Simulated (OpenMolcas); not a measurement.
# A workflow on Si2NH6F (SMILES F[SiH2]N[SiH3]), part 3 of 3

OpenMolcas 26.06. The steps go on from the part before.

### Step 6. The energy along one coordinate at MC-PDFT[tPBE](2,2)/ANO-R1 (sfX2C, RICD fitting) (run 5)

The input, step5.input:

```
>>> EXPORT MOLCAS_PRINT=2
>>> COPY $CurrDir/step2.RasOrb $Project.RasOrb
>>> ForEach K in (1, 2, 3, 4, 5, 6, 7, 8, 9)
&GATEWAY
Coord=$CurrDir/point$K.xyz
Basis=ANO-R1
Group=NoSym
RICD
&SEWARD
&RASSCF
FileOrb=$Project.RasOrb
Spin=1
Nactel=2 0 0
Inactive=24
Ras2=2
OrbListing=Nothing
&MCPDFT
KSDFT=T:PBE
>>> EndDo
```

The run is started by

```console
$ export MOLCAS_MEM=1860
$ pymolcas step5.input > step5.log
```

Log:

```text
--- Start Module: gateway ---

                                              &GATEWAY

                       available to each process: 1.9 GB of memory, 1 thread

++    Symmetry information:
      ---------------------

                    Character Table for C1

                             E
                    a        1  x, y, xy, Rz, z, xz, Ry, yz, Rx, I
--

++    Basis set information:
      ----------------------

      Basis set label: F.ANO-R...3S2P1D.

      Electronic valence basis set:
      ------------------
      Associated Effective Charge   9.000000 au
      Associated Actual Charge      9.000000 au
      Nuclear Model: Finite nucleus - Gaussian distribution
        Gaussian exponent, Xi/bohr**(-2):  5.35469E+08

      Shell  nPrim  nBasis  Cartesian Spherical Contaminant
         s      13       3        X
         p       8       2        X
         d       4       1                 X

      Basis set label: SI.ANO-R...4S3P1D.

      Electronic valence basis set:
      ------------------
      Associated Effective Charge  14.000000 au
      Associated Actual Charge     14.000000 au
      Nuclear Model: Finite nucleus - Gaussian distribution
        Gaussian exponent, Xi/bohr**(-2):  4.34677E+08

      Shell  nPrim  nBasis  Cartesian Spherical Contaminant
         s      16       4        X
         p      11       3        X
         d       7       1                 X

      Basis set label: N.ANO-R...3S2P1D.

      Electronic valence basis set:
      ------------------
      Associated Effective Charge   7.000000 au
      Associated Actual Charge      7.000000 au
      Nuclear Model: Finite nucleus - Gaussian distribution
        Gaussian exponent, Xi/bohr**(-2):  6.28656E+08

      Shell  nPrim  nBasis  Cartesian Spherical Contaminant
         s      13       3        X
         p       8       2        X
         d       4       1                 X

      Basis set label: SI.ANO-R...4S3P1D.

      Electronic valence basis set:
      ------------------
      Associated Effective Charge  14.000000 au
      Associated Actual Charge     14.000000 au
      Nuclear Model: Finite nucleus - Gaussian distribution
        Gaussian exponent, Xi/bohr**(-2):  4.34677E+08

      Shell  nPrim  nBasis  Cartesian Spherical Contaminant
         s      16       4        X
         p      11       3        X
         d       7       1                 X

      Basis set label: H.ANO-R...2S1P.

      Electronic valence basis set:
      ------------------
      Associated Effective Charge   1.000000 au
      Associated Actual Charge      1.000000 au
      Nuclear Model: Finite nucleus - Gaussian distribution
        Gaussian exponent, Xi/bohr**(-2):  2.12482E+09

      Shell  nPrim  nBasis  Cartesian Spherical Contaminant
         s       7       2        X
         p       4       1        X
--

++    Molecular structure info:
      -------------------------

                    ************************************************
                    **** Cartesian Coordinates / bohr, angstrom ****
                    ************************************************

     Center  Label                x              y              z                     x              y              z
        1      F1              -2.781822       2.061803      -3.486422             -1.472077       1.091059      -1.844935
        2      SI2             -0.539662       2.642893      -1.538492             -0.285577       1.398559      -0.814135
        3      N3               1.141816       0.003702      -0.763704              0.604223       0.001959      -0.404135
[... 6 lines of this table left out ...]
       10      H10             -1.577878      -1.108402       3.140848             -0.834977      -0.586541       1.662065

                    ***************************************
                    *    InterNuclear Distances / bohr    *
                    ***************************************

               1 F1            2 SI2           3 N3            4 SI4           5 H5            6 H6
    1 F1       0.000000
    2 SI2      3.026446        0.000000
    3 N3       5.200376        3.223817        0.000000
    4 SI4      7.410633        5.845914        3.275381        0.000000
[... 5 lines of this table left out ...]
   10 H10      7.444487        6.086570        4.886618        2.803400        8.347519        5.326507

               7 H7            8 H8            9 H9           10 H10
    7 H7       0.000000
    8 H8       5.612771        0.000000
    9 H9       5.652857        4.537526        0.000000
   10 H10      6.601208        4.595174        4.588075        0.000000

                    *******************************************
                    *    InterNuclear Distances / angstrom    *
                    *******************************************

               1 F1            2 SI2           3 N3            4 SI4           5 H5            6 H6
    1 F1       0.000000
    2 SI2      1.601527        0.000000
    3 N3       2.751920        1.705971        0.000000
    4 SI4      3.921538        3.093524        1.733257        0.000000
[... 5 lines of this table left out ...]
   10 H10      3.939453        3.220874        2.585887        1.483496        4.417317        2.818666

               7 H7            8 H8            9 H9           10 H10
    7 H7       0.000000
    8 H8       2.970150        0.000000
    9 H9       2.991363        2.401156        0.000000
   10 H10      3.493209        2.431661        2.427905        0.000000

[... 146 lines left out ...]
      Convergence after 11 iterations
[... 12 lines left out ...]
      conf/sym  11     Coeff  Weight
[... 14 lines left out ...]
      RASSCF energy for state  1                   -736.75898113
[... 42 lines left out ...]
      Dipole Moment (debye):
[... 117 lines left out ...]
      Wave function energy weight                0.00
[... 278 lines left out ...]
      Nuclear repulsion energy =  227.54906905
[... 89 lines left out ...]
      printout of CI-coefficients larger than  0.05 for root  1
[... 9 lines left out ...]
      *                                                    Final results                                                     *
[... 19 lines left out ...]
::    RASSCF root number  1 Total energy:   -736.76918527
[... 91 lines left out ...]
      Spin density orbitals for root   1 are written to the SPDORB.1 file
[... 117 lines left out ...]
      Total MCPDFT energy for state   1                                  -738.18569656
[... 294 lines left out ...]
      Convergence after  9 iterations
[... 12 lines left out ...]
      conf/sym  11     Coeff  Weight
[... 14 lines left out ...]
      RASSCF energy for state  1                   -736.76390897
[... 42 lines left out ...]
      Dipole Moment (debye):
[... 117 lines left out ...]
      Wave function energy weight                0.00
[... 277 lines left out ...]
      Nuclear repulsion energy =  226.01290648
[... 89 lines left out ...]
      printout of CI-coefficients larger than  0.05 for root  1
[... 9 lines left out ...]
      *                                                    Final results                                                     *
[... 19 lines left out ...]
::    RASSCF root number  1 Total energy:   -736.74289003
[... 90 lines left out ...]
      Spin density orbitals for root   1 are written to the SPDORB.1 file
[... 117 lines left out ...]
      Total MCPDFT energy for state   1                                  -738.15977570
[... 294 lines left out ...]
      Convergence after  9 iterations
[... 12 lines left out ...]
      conf/sym  11     Coeff  Weight
[... 14 lines left out ...]
      RASSCF energy for state  1                   -736.70870177
[... 42 lines left out ...]
      Dipole Moment (debye):
[... 116 lines left out ...]
      Wave function energy weight                0.00
[... 277 lines left out ...]
      Nuclear repulsion energy =  224.16981636
[... 89 lines left out ...]
      printout of CI-coefficients larger than  0.05 for root  1
[... 9 lines left out ...]
      *                                                    Final results                                                     *
[... 19 lines left out ...]
::    RASSCF root number  1 Total energy:   -736.67201097
[... 90 lines left out ...]
      Spin density orbitals for root   1 are written to the SPDORB.1 file
[... 117 lines left out ...]
      Total MCPDFT energy for state   1                                  -738.08560158
[... 294 lines left out ...]
      Convergence after  9 iterations
[... 12 lines left out ...]
      conf/sym  11     Coeff  Weight
[... 14 lines left out ...]
      RASSCF energy for state  1                   -736.64379278
[... 42 lines left out ...]
      Dipole Moment (debye):
[... 116 lines left out ...]
      Wave function energy weight                0.00
[... 277 lines left out ...]
      Nuclear repulsion energy =  222.44184743
[... 89 lines left out ...]
      printout of CI-coefficients larger than  0.05 for root  1
[... 9 lines left out ...]
      *                                                    Final results                                                     *
[... 19 lines left out ...]
::    RASSCF root number  1 Total energy:   -736.62811159
[... 90 lines left out ...]
      Spin density orbitals for root   1 are written to the SPDORB.1 file
[... 117 lines left out ...]
      Total MCPDFT energy for state   1                                  -738.03291030
[... 294 lines left out ...]
      Convergence after  8 iterations
[... 12 lines left out ...]
      conf/sym  11     Coeff  Weight
[... 14 lines left out ...]
      RASSCF energy for state  1                   -736.62319561
[... 42 lines left out ...]
      Dipole Moment (debye):
[... 31 lines left out ...]
++    Natural Bond Order analysis
      ---------------------------
      Based on LoProp computed density
      -------------------------------------------------------------------------------------
      Atom A       Atom B       Bond Order | Atom A       Atom B       Bond Order
        SI2          H6             0.796  |   SI4          H9             0.810
        SI4          H8             0.806  |   SI4          H10            0.810
      -------------------------------------------------------------------------------------
      NBO located      6.442 electrons involved in    4 bonds.
      NBO located      1.000 non-bonded electrons on atom F1
      NBO located      1.009 non-bonded electrons on atom F1
      NBO located      0.982 non-bonded electrons on atom SI2
      NBO located      1.000 non-bonded electrons on atom SI2
      NBO located      0.998 non-bonded electrons on atom SI2
      NBO located      0.999 non-bonded electrons on atom SI2
      NBO located      0.999 non-bonded electrons on atom SI2
      NBO located      0.996 non-bonded electrons on atom N3
      NBO located      0.975 non-bonded electrons on atom SI4
      NBO located      1.000 non-bonded electrons on atom SI4
      NBO located      0.999 non-bonded electrons on atom SI4
      NBO located      0.993 non-bonded electrons on atom SI4
      NBO located      0.992 non-bonded electrons on atom SI4
      The remaining    8.689 electrons are to be considered as diffuse
--

--

      Average orbitals are written to the RASORB file
      Natural orbitals for root   1 are written to the RASORB.1 file
      Spin density orbitals for root   1 are written to the SPDORB.1 file

--- Stop Module: rasscf /rc=_RC_ALL_IS_WELL_ ---
--- Module rasscf spent 2 seconds ---

--- Start Module: mcpdft ---

                                              &MCPDFT

                       available to each process: 1.9 GB of memory, 1 thread

 ###############################################################################
 ###    WARNING: Deprecation warning: KSDF should be replaced                ###
 ###    with FUNC keyword                                                    ###
 ###############################################################################

++    Wave function specifications:
      -----------------------------

      Number of closed shell electrons          48
      Number of electrons in active shells       2
      Max number of holes in RAS1 space          0
      Max nr of electrons in RAS3 space          0
      Number of inactive orbitals               24
      Number of active orbitals                  2
      Number of secondary orbitals              68
      Spin quantum number                      0.0
      State symmetry                             1
      Number of CSFs                             3
      Number of RASSCF root(s) available         1
--

++    Orbital specifications:
      -----------------------

      Symmetry species                           1
                                                 a
      Frozen orbitals                            0
      Inactive orbitals                         24
      Active orbitals                            2
      RAS1 orbitals                              0
      RAS2 orbitals                              2
      RAS3 orbitals                              0
      Secondary orbitals                        68
      Deleted orbitals                           0
      Number of basis functions                 94
--

++    MCPDFT specifications:
      ----------------------

      Cholesky decomposition                     On
      Type of calculation                        MC-PDFT
      On-Top Functional                          T:PBE
      Exchange scaling factor                    1.00
      Correlation scaling factor                 1.00
      Wave function energy weight                0.00
--

      Numerical integration parameters
      --------------------------------
      Radial quadrature type:                         MHL
      Size of radial grid:                            75
      Lebedev angular grid:                           29
      Angular grid pruned with the crowding factor:  3.00E+00
                                 and fading factor:  6.00E+00
      Screening threshold for integral computation:   1.00E-11
      Radial quadrature accuracy:                     1.00E-25
      Maximum batch size:                             128
      AO values are stored on disk

++    DFT functional specifications:
      ------------------------------
      Using Libxc version: 6.2.2
      Please cite the following reference:
      S. Lehtola, C. Steigemann, M. J.T. Oliveira, and M. A.L. Marques.,  SoftwareX 7, 1–5 (2018) doi:10.1016/j.softx.2017.11.002

      * Perdew, Burke & Ernzerhof
        - J. P. Perdew, K. Burke, and M. Ernzerhof.,  Phys. Rev. Lett. 77, 3865 (1996) doi:10.1103/PhysRevLett.77.3865
        - J. P. Perdew, K. Burke, and M. Ernzerhof.,  Phys. Rev. Lett. 78, 1396 (1997) doi:10.1103/PhysRevLett.78.1396
      * Perdew, Burke & Ernzerhof
        - J. P. Perdew, K. Burke, and M. Ernzerhof.,  Phys. Rev. Lett. 77, 3865 (1996) doi:10.1103/PhysRevLett.77.3865
        - J. P. Perdew, K. Burke, and M. Ernzerhof.,  Phys. Rev. Lett. 78, 1396 (1997) doi:10.1103/PhysRevLett.78.1396
--
   File JOBOLD not found -- use JOBIPH.
      The MO-coefficients are taken from the file:
      JOBIPH
 Reference MC-SCF energies taken from JOBIPH

++    MC-PDFT RESULTS, STATE 0001
      ---------------------------

      MCSCF reference energy                                             -736.62319561

      Integrated total density:                                                 50.000
      Integrated alpha density before functional transformation:                25.000
      Integrated  beta density before functional transformation:                25.000
      Integrated alpha density  after functional transformation:                25.977
      Integrated  beta density  after functional transformation:                24.023
      Integrated alpha tau     before functional transformation:                 0.000
      Integrated  beta tau     before functional transformation:                 0.000
      Integrated alpha tau      after functional transformation:                 0.000
      Integrated  beta tau      after functional transformation:                 0.000
      NOTE:
      Densities after transformation are intermediate quantities
      and should not be interpreted as real spin densities

      Exchange energy scaling factor                                          1.000000
      Correlation energy scaling factor                                       1.000000

      Integrated alpha exchange energy                                      -30.120832
      Integrated beta  exchange energy                                      -29.439228
      Integrated  correlation   energy                                       -1.729804

      Nuclear Repulsion energy                                            221.49823939
      CASSCF contribution energy                                         -676.73751144
      On-top energy                                                       -61.28986352

      Total MCPDFT energy for state   1                                  -738.02737496
--

::    MCPDFT root number  1 Total energy:   -738.02737496

--- Stop Module: mcpdft /rc=_RC_ALL_IS_WELL_ ---
--- Module mcpdft spent 1 second ---

>>> END FOREACH

.##################.
.# Happy landing! #.
.##################.

    Timing: Wall=75.03 User=69.77 System=5.07
```

Run time: 76 s. Hardware: 1 thread of Arm Neoverse V2, shared host; peak memory 0.084 GiB.

The scan, from its lowest point:

```csv
H5–Si2 (Å),energy (kJ/mol)
1.332,26.9
1.480,0.0
1.628,13.3
1.850,68.1
2.147,159.7
2.517,262.8
2.961,349.0
3.553,401.1
4.441,415.7
```

### Step 7. Outcome

The summary covers parts 1 to 3.

| quantity | value |
| --- | --- |
| run 1, HF/ANO-R0: total energy | -735.77553 Eh |
| run 1, HF/ANO-R0: dipole moment | 1.88 D |
| run 1, HF/ANO-R0: HOMO energy | -12.00 eV |
| run 1, HF/ANO-R0: LUMO energy | 2.63 eV |
| run 1, HF/ANO-R0: HOMO–LUMO gap | 14.63 eV |
| run 2, CASSCF(2,2)/ANO-R1: total energy | -736.76919 Eh |
| run 2, CASSCF(2,2)/ANO-R1: dipole moment (CASSCF density) | 1.96 D |
| run 3, CASPT2(2,2)/ANO-R1: lowest energy of the scan | -737.32227 Eh |
| run 4, SC-NEVPT2(2,2)/ANO-R1: lowest energy of the scan | -737.31683 Eh |
| run 5, MC-PDFT[tPBE](2,2)/ANO-R1: lowest energy of the scan | -738.18570 Eh |

In words: Mulliken charges (run 2, CASSCF(2,2)/ANO-R1) run from -0.57 on N3 to +0.49 on Si2; they depend strongly on the basis.
